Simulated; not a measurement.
## Molecular dynamics of Na₂H₆PtO₆

Input:

```yaml
accuracy: low
crystal:
  lattice:
    - [6.036024, 0.0, 0.0]
    - [-3.018012, 5.22735, 0.0]
    - [0.0, 0.0, 4.708558]
  atoms:
    - { symbol: Na, position: [0.6666667, 0.3333333, 0.954132] }
    - { symbol: Na, position: [0.3333333, 0.6666667, 0.045868] }
    - { symbol: H, position: [0.18496, 0.324612, 0.593331] }
    - { symbol: H, position: [0.139652, 0.81504, 0.593331] }
    - { symbol: H, position: [0.675388, 0.860348, 0.593331] }
    - { symbol: H, position: [0.81504, 0.675388, 0.406669] }
    - { symbol: H, position: [0.860348, 0.18496, 0.406669] }
    - { symbol: H, position: [0.324612, 0.139652, 0.406669] }
    - { symbol: Pt, position: [0.0, 0.0, 0.0] }
    - { symbol: O, position: [0.27935, 0.294718, 0.751789] }
    - { symbol: O, position: [0.015368, 0.72065, 0.751789] }
    - { symbol: O, position: [0.705282, 0.984632, 0.751789] }
    - { symbol: O, position: [0.72065, 0.705282, 0.248211] }
    - { symbol: O, position: [0.984632, 0.27935, 0.248211] }
    - { symbol: O, position: [0.294718, 0.015368, 0.248211] }
basis:
  ecutwfc: 420.0
kpoints:
  mp_grid: { grid: [2, 2, 2] }
hamiltonian:
  xc: lda
scf:
  occupations: { method: fermi_dirac, width: 0.05 }
  lower_state_search: "off"
md:
  timestep: 0.75
  n_steps: 200
  ensemble: nvt_langevin
  temperature: 2400.0
  initial_velocities: maxwell_boltzmann
  seed: 978669
  friction: 0.5
```

Run as:

```bash
$ dft run input.yaml --threads 1 --pin off --max-ram 3072MiB --backend cpu --events-out ev --progress --plain --runs-dir out
```

It starts from an unrelaxed structure (largest force component 0.99 eV/Å).

Output, in part (step lines):

```
md step     0: t =     0.00 fs  T =  2240.0 K  F+E_penalty+E_count = -18604.90621400 eV  E_kin = 4.343136 eV  (9 SCF iters)
md step     1: t =     0.75 fs  T =  2299.7 K  F+E_penalty+E_count = -18604.76914095 eV  E_kin = 4.458893 eV  (9 SCF iters)
md step     2: t =     1.50 fs  T =  2593.8 K  F+E_penalty+E_count = -18604.51970251 eV  E_kin = 5.029200 eV  (9 SCF iters)
md step     3: t =     2.25 fs  T =  1579.5 K  F+E_penalty+E_count = -18604.22874213 eV  E_kin = 3.062588 eV  (9 SCF iters)
md step     4: t =     3.00 fs  T =  1806.0 K  F+E_penalty+E_count = -18604.18862961 eV  E_kin = 3.501595 eV  (9 SCF iters)
md step     5: t =     3.75 fs  T =  2199.2 K  F+E_penalty+E_count = -18604.22258275 eV  E_kin = 4.264015 eV  (9 SCF iters)
md step     6: t =     4.50 fs  T =  2975.8 K  F+E_penalty+E_count = -18604.04706045 eV  E_kin = 5.769741 eV  (9 SCF iters)
md step     7: t =     5.25 fs  T =  2905.6 K  F+E_penalty+E_count = -18603.24052819 eV  E_kin = 5.633742 eV  (11 SCF iters)
[... lines left out ...]
md step   199: t =   149.25 fs  T =  1369.4 K  F+E_penalty+E_count = -18601.35123954 eV  E_kin = 2.655172 eV  (10 SCF iters)
md step   200: t =   150.00 fs  T =  2489.0 K  F+E_penalty+E_count = -18601.27930332 eV  E_kin = 4.825945 eV  (10 SCF iters)
```

The steps, from the saved trajectory:

| time (fs) | T (K) | potential energy less start (eV) |
| --- | --- | --- |
| 0.0 | 2240 | 0.000 |
| 4.5 | 2976 | 0.859 |
| 9.0 | 2783 | 1.202 |
| 13.5 | 2646 | 1.677 |
| 18.0 | 3705 | 1.146 |
| 22.5 | 2437 | 1.483 |
| 27.0 | 2302 | 1.711 |
| 31.5 | 2180 | 1.344 |
| 36.0 | 2097 | 1.548 |
| 40.5 | 2039 | 2.286 |
| 45.0 | 2416 | 2.867 |
| 49.5 | 2237 | 3.668 |
| 54.0 | 2549 | 3.067 |
| 58.5 | 2295 | 3.011 |
| 63.0 | 2286 | 4.967 |
| 67.5 | 2643 | 3.724 |
| 72.0 | 2106 | 3.788 |
| 76.5 | 2202 | 3.088 |
| 81.0 | 2446 | 2.880 |
| 85.5 | 2178 | 2.255 |
| 90.0 | 1675 | 2.323 |
| 94.5 | 4002 | 3.227 |
| 99.0 | 1653 | 3.352 |
| 103.5 | 2281 | 3.562 |
| 108.0 | 2968 | 3.389 |
| 112.5 | 2059 | 3.729 |
| 117.0 | 2221 | 2.614 |
| 121.5 | 2382 | 3.092 |
| 126.0 | 1217 | 2.884 |
| 130.5 | 2077 | 2.807 |
| 135.0 | 2037 | 4.531 |
| 139.5 | 2625 | 3.320 |
| 144.0 | 2504 | 3.975 |
| 148.5 | 1953 | 3.488 |

The run went to its last step. A run of 0.15 ps of so small a system gives no equilibrium averages. The friction is so strong that the motion is overdamped, so the time scale means little. Limits of this set-up: coarse k mesh, low accuracy level.

Mean squared displacements from the first frame to the last, about the centre of mass: Na 0.06 Å², H 0.65 Å², Pt 0.01 Å², O 0.09 Å².

Last frame:

```xyz
15
Lattice="6.0360 0.0000 0.0000 -3.0180 5.2274 0.0000 0.0000 0.0000 4.7086" Properties=species:S:1:pos:R:3
Na 2.955 1.610 4.457
Na -0.216 3.304 0.285
H 0.995 1.744 2.515
H -1.228 3.666 3.243
H 1.521 4.819 2.647
H 2.133 3.932 2.107
H 5.261 1.325 2.104
H 1.375 -0.166 2.275
Pt 0.097 0.071 -0.049
O 0.858 1.924 3.590
O -2.099 3.583 3.663
O 1.187 4.972 3.519
O 2.034 3.856 1.114
O 4.950 1.158 1.096
O 1.750 -0.043 1.368
```

The run took 8.8 min on 1 thread of Arm Neoverse V2 (shared host), peak memory 0.41 GiB.
